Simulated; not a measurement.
## MoPd: the effect of functional

Crystal: MoPd.

```xyz
2
Lattice="1.3969 0.8065 4.6755 -1.3969 0.8065 4.6755 0.0000 -1.6130 4.6755" Properties=species:S:1:pos:R:3 pbc="T T T"
Pd    0.0000    0.0000    7.0133
Mo    0.0000    0.0000    0.0000
```

The cell comes from a database or a generator and needn't be the stable form of this composition.

The cell isn't the ideal one: volume scaled by 1.02.

Alike in all runs:

- Program: an electronic-structure code
- Task: single point
- Potentials or basis: all-electron LAPW, scalar-relativistic
- Cutoff: 258 eV (chosen from the basis error)
- Basis error allowed: 0.001 eV/atom
- k mesh: 11 × 11 × 11
- Occupations: fermi-dirac, width 0.05 eV
- Spin: no spin polarisation

```tsv
functional	pressure (GPa)
LDA	-18.5
PBEsol	-13.7
r2SCAN	?
```

**Question.** What does the run with functional r2SCAN give?

**Answer.** Pressure -9.5 GPa.

Wall times with 2 atoms in the input: PBEsol single point, 72 s; LDA single point, 76 s; r2SCAN single point, 80 s. They ran on one thread of Arm Neoverse V1. Each time covers all that its run computed. The hosts were shared with other jobs. The program was a development build.
